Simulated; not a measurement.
**C2H6SSi: a spread of methods and bases**

How do the results and run time of C2H6SSi respond when the settings are drawn wide?

Method: the settings change from run to run; program: unnamed code, Gaussian basis.

**1. The molecule**

The structure was relaxed beforehand with PBE0-D4 in a triple-zeta def2 set.

10 atoms, charge 0, spin multiplicity 1.

Atoms are counted from 1 here; the program's logs count them from 0.

Bond lengths: C1–C2 1.506 Å, C1–H5 1.092 Å, C1–H6 1.094 Å, C1–H7 1.093 Å, C2–Si3 1.845 Å, C2–S4 1.874 Å, C2–H8 1.088 Å, Si3–S4 2.086 Å, Si3–H9 1.480 Å, Si3–H10 1.480 Å. Angles: C2–C1–H5 111.4°, C2–C1–H6 110.1°, C2–C1–H7 111.3°, H5–C1–H6 108.2°, H5–C1–H7 107.8°, H6–C1–H7 108.0°, C1–C2–Si3 123.2°, C1–C2–S4 115.9°, C1–C2–H8 114.1°, Si3–C2–S4 68.2°, Si3–C2–H8 116.3°, S4–C2–H8 110.0°, C2–Si3–S4 56.5°, C2–Si3–H9 120.6°, C2–Si3–H10 118.3°, S4–Si3–H9 119.0°, S4–Si3–H10 118.5°, H9–Si3–H10 113.0° and more.

**2. wB97/pcseg-2**

in.yaml reads:

```yaml
crystal:
  periodic: [false, false, false]
  atoms:
    - {symbol: C, position_ang: [-0.831432, 0.810260, -0.741394]}
    - {symbol: C, position_ang: [-0.431754, -0.389728, 0.076442]}
    - {symbol: Si, position_ang: [1.222377, -0.563982, 0.874340]}
    - {symbol: S, position_ang: [0.632433, -1.658994, -0.800651]}
    - {symbol: H, position_ang: [0.035884, 1.279928, -1.209611]}
    - {symbol: H, position_ang: [-1.320073, 1.553690, -0.104434]}
    - {symbol: H, position_ang: [-1.530660, 0.534626, -1.535453]}
    - {symbol: H, position_ang: [-1.262919, -0.882686, 0.576832]}
    - {symbol: H, position_ang: [1.361690, -1.260200, 2.172930]}
    - {symbol: H, position_ang: [2.207452, 0.525885, 0.693900]}
basis:
  gaussian: {orbitals: pcseg-2}
hamiltonian: {xc: {name: wB97}}
output: {forces: true}
```

Launch:

```bash
$ dft run in.yaml --threads 2 --pin off --events-out ev --progress --plain --max-ram 4352MiB
```

The log of the run, shortened:

```text
Functional definition: wB97
  name "wB97"
  cite "Chai & Head-Gordon, J. Chem. Phys. 128, 084106 (2008) doi:10.1063/1.2834918"
  cite "Becke, J. Chem. Phys. 107, 8554 (1997) doi:10.1063/1.475007"
[...]
  # The coefficients of nought are those of the uniform gas.
[...]
      + integral(e_c_pw_opposite_spin*poly(b97_u_opposite, 1, cos1, cos2, cos3, cos4))
1140 factors; their error is unknown
366 factors; integrals over basis functions are off by at most 2.6e-5 eV
[...]
mean field -20885.79988600 eV, -767.5389889069 hartree, gradient 6.5e-5 eV, S^2 0.000000; 0 other end points of the search recorded, 0 dependent functions left out
[...]
reference -20885.79987233 eV, -767.5389884044 hartree; 24, 24 occupied and 188, 188 virtual orbitals, 1140 factors
Total energy: -20885.79987233 eV, -767.5389884044 hartree
Atom 0 at    -0.831432     0.810260    -0.741394 Å, force    -0.099804     0.182139    -0.107468 eV/Å
Atom 1 at    -0.431754    -0.389728     0.076442 Å, force     0.239606    -0.360408     0.099197 eV/Å
Atom 2 at     1.222377    -0.563982     0.874340 Å, force    -0.098955    -0.108663    -0.202944 eV/Å
Atom 3 at     0.632433    -1.658994    -0.800651 Å, force    -0.041783     0.311298     0.334990 eV/Å
Atom 4 at     0.035884     1.279928    -1.209611 Å, force    -0.007585    -0.005774     0.005982 eV/Å
Atom 5 at    -1.320073     1.553690    -0.104434 Å, force     0.027935    -0.023687    -0.031504 eV/Å
Atom 6 at    -1.530660     0.534626    -1.535453 Å, force     0.034418     0.006383     0.026314 eV/Å
Atom 7 at    -1.262919    -0.882686     0.576832 Å, force     0.021214     0.023900    -0.034474 eV/Å
Atom 8 at     1.361690    -1.260200     2.172930 Å, force    -0.007192     0.054516    -0.101313 eV/Å
Atom 9 at     2.207452     0.525885     0.693900 Å, force    -0.067855    -0.079703     0.011220 eV/Å
Dipole moment:    -0.057859     0.313925     0.321809 e Å
```

Wall time 10 s (2 threads of Arm Neoverse V1, shared host); peak memory 0.38 GiB.

Largest force 0.459 eV/Å, dipole 2.18 D.

**3. CAM-B3LYP/6-31G***

Set apart from the defaults: multiplicity 3.

Changes to in.yaml since step 2:

```diff
@@ -14,4 +14,5 @@
 basis:
-  gaussian: {orbitals: pcseg-2}
-hamiltonian: {xc: {name: wB97}}
+  gaussian: {orbitals: "6-31G*"}
+magnetization: {spin_polarized: true, initial_magnetization: 2}
+hamiltonian: {xc: {name: CAM-B3LYP}}
 output: {forces: true}
```

Same command.

The log of the run, shortened:

```text
Functional definition: CAM-B3LYP
  name "CAM-B3LYP"
  cite "Yanai, Tew & Handy, Chem. Phys. Lett. 393, 51 (2004) doi:10.1016/j.cplett.2004.06.011"
  cite "Iikura, Tsuneda, Yanai & Hirao, J. Chem. Phys. 115, 3540 (2001) doi:10.1063/1.1383587"
  cite "Becke, Phys. Rev. A 38, 3098 (1988) doi:10.1103/PhysRevA.38.3098"
  cite "Lee, Yang & Parr, Phys. Rev. B 37, 785 (1988) doi:10.1103/PhysRevB.37.785"
  cite "Vosko, Wilk & Nusair, Can. J. Phys. 58, 1200 (1980) doi:10.1139/p80-159"
[...]
  # Exact exchange under (alpha + beta erf(omega r))/r, Becke's under what is left of 1/r.
[...]
812 factors; integrals over basis functions are off by at most 7.8e-4 eV
291 factors; integrals over basis functions are off by at most 5.8e-6 eV
[...]
mean field -20877.64191928 eV, -767.2391891595 hartree, gradient 1.1e-5 eV, S^2 2.006751; 4 other end points of the search recorded, 0 dependent functions left out
[...]
Atom 0 at    -0.831432     0.810260    -0.741394 Å, force    -0.122001    -0.164701    -0.495091 eV/Å
Atom 1 at    -0.431754    -0.389728     0.076442 Å, force     0.622639    -0.148590     0.150629 eV/Å
Atom 2 at     1.222377    -0.563982     0.874340 Å, force     2.902748     2.356512     4.703283 eV/Å
Atom 3 at     0.632433    -1.658994    -0.800651 Å, force    -2.583882    -2.432902    -4.547031 eV/Å
Atom 4 at     0.035884     1.279928    -1.209611 Å, force     0.020415     0.110857     0.025821 eV/Å
Atom 5 at    -1.320073     1.553690    -0.104434 Å, force     0.094906    -0.072155     0.125840 eV/Å
Atom 6 at    -1.530660     0.534626    -1.535453 Å, force    -0.081008     0.050072    -0.098120 eV/Å
Atom 7 at    -1.262919    -0.882686     0.576832 Å, force    -0.045824    -0.246971    -0.049275 eV/Å
Atom 8 at     1.361690    -1.260200     2.172930 Å, force    -0.481000     0.205661     0.162317 eV/Å
Atom 9 at     2.207452     0.525885     0.693900 Å, force    -0.326992     0.342217     0.021627 eV/Å
Dipole moment:    -0.467050     0.003533    -0.309627 e Å
```

Run time: 8.5 s. Hardware: 2 threads of Arm Neoverse V1, shared host.

Largest force 6.008 eV/Å, dipole 2.69 D, ⟨S²⟩ 2.007.

**4. PBE/cc-pVTZ-DK**

This run has charge +1, multiplicity 2.

Changes to in.yaml since step 3:

```diff
@@ -14,5 +14,6 @@
 basis:
-  gaussian: {orbitals: "6-31G*"}
-magnetization: {spin_polarized: true, initial_magnetization: 2}
-hamiltonian: {xc: {name: CAM-B3LYP}}
+  gaussian: {orbitals: cc-pVTZ-DK}
+total_charge: 1
+magnetization: {spin_polarized: true, initial_magnetization: 1}
+hamiltonian: {xc: {name: PBE}}
 output: {forces: true}
```

Launched as before.

The log of the run, shortened:

```text
Functional definition: PBE
  name "PBE"
  cite "Perdew, Burke & Ernzerhof, Phys. Rev. Lett. 77, 3865 (1996) doi:10.1103/PhysRevLett.77.3865"
  parent pbe
[...]
1229 factors; their error is unknown
[...]
mean field -20912.74479282 eV, -768.5291959686 hartree, gradient 1.7e-5 eV, S^2 0.753424; 4 other end points of the search recorded, 0 dependent functions left out
[...]
reference -20912.74483342 eV, -768.5291974605 hartree; 24, 23 occupied and 188, 189 virtual orbitals, 1229 factors
Total energy: -20912.74483342 eV, -768.5291974605 hartree
Relativity: scalar
Atom 0 at    -0.831432     0.810260    -0.741394 Å, force     0.040772    -0.246190    -0.607140 eV/Å
Atom 1 at    -0.431754    -0.389728     0.076442 Å, force     0.084645     0.409049     0.066033 eV/Å
Atom 2 at     1.222377    -0.563982     0.874340 Å, force     0.660303     1.091666     1.989167 eV/Å
Atom 3 at     0.632433    -1.658994    -0.800651 Å, force    -0.456358    -0.705610    -1.432227 eV/Å
Atom 4 at     0.035884     1.279928    -1.209611 Å, force     0.138761     0.123323    -0.079422 eV/Å
Atom 5 at    -1.320073     1.553690    -0.104434 Å, force    -0.112857    -0.016797     0.274835 eV/Å
Atom 6 at    -1.530660     0.534626    -1.535453 Å, force    -0.220293     0.069259    -0.155042 eV/Å
Atom 7 at    -1.262919    -0.882686     0.576832 Å, force    -0.216764    -0.352158     0.254120 eV/Å
Atom 8 at     1.361690    -1.260200     2.172930 Å, force    -0.132915    -0.333133     0.037165 eV/Å
Atom 9 at     2.207452     0.525885     0.693900 Å, force     0.214706    -0.039410    -0.347490 eV/Å
Dipole moment:     0.005100     0.038796     0.198324 e Å
```

Wall time 11 s (2 threads of Arm Neoverse V1, shared host); peak memory 0.35 GiB.

Largest force 2.363 eV/Å, ⟨S²⟩ 0.753.

**5. SVWN5/def2-TZVPD**

This run has charge +1, multiplicity 2, atoms shaken by 0.03 Å, a point charge of 1.00 e beside it.

in.yaml reads:

```yaml
crystal:
  periodic: [false, false, false]
  atoms:
    - {symbol: C, position_ang: [-0.823214, 0.801106, -0.715080]}
    - {symbol: C, position_ang: [-0.440862, -0.424513, 0.055853]}
    - {symbol: Si, position_ang: [1.264869, -0.536344, 0.905145]}
    - {symbol: S, position_ang: [0.632556, -1.665287, -0.801288]}
    - {symbol: H, position_ang: [0.032573, 1.316223, -1.262092]}
    - {symbol: H, position_ang: [-1.277874, 1.564891, -0.091733]}
    - {symbol: H, position_ang: [-1.547257, 0.571119, -1.527069]}
    - {symbol: H, position_ang: [-1.239472, -0.918431, 0.573749]}
    - {symbol: H, position_ang: [1.332502, -1.223173, 2.201026]}
    - {symbol: H, position_ang: [2.178558, 0.553100, 0.713328]}
basis:
  gaussian: {orbitals: def2-TZVPD, point_charges: [{charge: 1.00, position_ang: [6.639, -0.920, -0.820]}]}
total_charge: 1
magnetization: {spin_polarized: true, initial_magnetization: 1}
hamiltonian: {xc: {name: SVWN5}}
```

Same command.

The log of the run:

```text
Functional definition: SVWN5
  name "SVWN5"
  cite "Dirac, Proc. Camb. Phil. Soc. 26, 376 (1930) doi:10.1017/S0305004100016108"
  cite "Slater, Phys. Rev. 81, 385 (1951) doi:10.1103/PhysRev.81.385"
  cite "Vosko, Wilk & Nusair, Can. J. Phys. 58, 1200 (1980) doi:10.1139/p80-159"
  exchange = slater_x
  correlation = vwn5_c
1222 factors; their error is unknown
mean field evaluation 1: about -20760.2932 eV, gradient 7.3e1 eV
mean field evaluation 2: about -20590.6353 eV, gradient 1.5e2 eV
mean field evaluation 4: about -20781.3220 eV, gradient 2.6e1 eV
mean field evaluation 8: about -20785.7331 eV, gradient 3.3e0 eV
mean field evaluation 16: about -20785.7843 eV, gradient 9.3e-2 eV
mean field evaluation 32: about -20785.3838 eV, gradient 5.6e0 eV
mean field -20785.78433094 eV, -763.8634850514 hartree, gradient 1.3e-5 eV, S^2 0.751336; 4 other end points of the search recorded, 0 dependent functions left out
reference -20785.78437874 eV, -763.8634868079 hartree; 24, 23 occupied and 193, 194 virtual orbitals, 1222 factors
Total energy: -20785.78437874 eV, -763.8634868079 hartree
```

Wall time 13 s (2 threads of Arm Neoverse V1, shared host); peak memory 0.63 GiB.

⟨S²⟩ 0.751.

**6. B3LYP5/6-31++G****

This run has coordinates scaled by 1.12.

in.yaml reads:

```yaml
crystal:
  periodic: [false, false, false]
  atoms:
    - {symbol: C, position_ang: [-0.931204, 0.907491, -0.830361]}
    - {symbol: C, position_ang: [-0.483564, -0.436495, 0.085616]}
    - {symbol: Si, position_ang: [1.369062, -0.631660, 0.979261]}
    - {symbol: S, position_ang: [0.708325, -1.858073, -0.896729]}
    - {symbol: H, position_ang: [0.040190, 1.433519, -1.354764]}
    - {symbol: H, position_ang: [-1.478481, 1.740133, -0.116966]}
    - {symbol: H, position_ang: [-1.714339, 0.598781, -1.719708]}
    - {symbol: H, position_ang: [-1.414469, -0.988608, 0.646052]}
    - {symbol: H, position_ang: [1.525092, -1.411424, 2.433681]}
    - {symbol: H, position_ang: [2.472347, 0.588991, 0.777168]}
basis:
  gaussian: {orbitals: "6-31++G**"}
hamiltonian: {xc: {name: B3LYP5}}
```

Launched as before.

The log of the run, shortened:

```text
Functional definition: B3LYP5
  name "B3LYP5"
  cite "Stephens, Devlin, Chabalowski & Frisch, J. Phys. Chem. 98, 11623 (1994) doi:10.1021/j100096a001"
  cite "Becke, Phys. Rev. A 38, 3098 (1988) doi:10.1103/PhysRevA.38.3098"
  cite "Lee, Yang & Parr, Phys. Rev. B 37, 785 (1988) doi:10.1103/PhysRevB.37.785"
  cite "Vosko, Wilk & Nusair, Can. J. Phys. 58, 1200 (1980) doi:10.1139/p80-159"
[...]
1265 factors; their error is unknown
[...]
mean field -20877.80841793 eV, -767.2453078719 hartree, gradient 1.6e-5 eV, S^2 0.000000; 0 other end points of the search recorded, 0 dependent functions left out
reference -20877.80878147 eV, -767.2453212319 hartree; 24, 24 occupied and 96, 96 virtual orbitals, 1265 factors
Total energy: -20877.80878147 eV, -767.2453212319 hartree
```

Run time: 2.6 s. Hardware: 2 threads of Arm Neoverse V1, shared host.

[end of part 1 of 2]
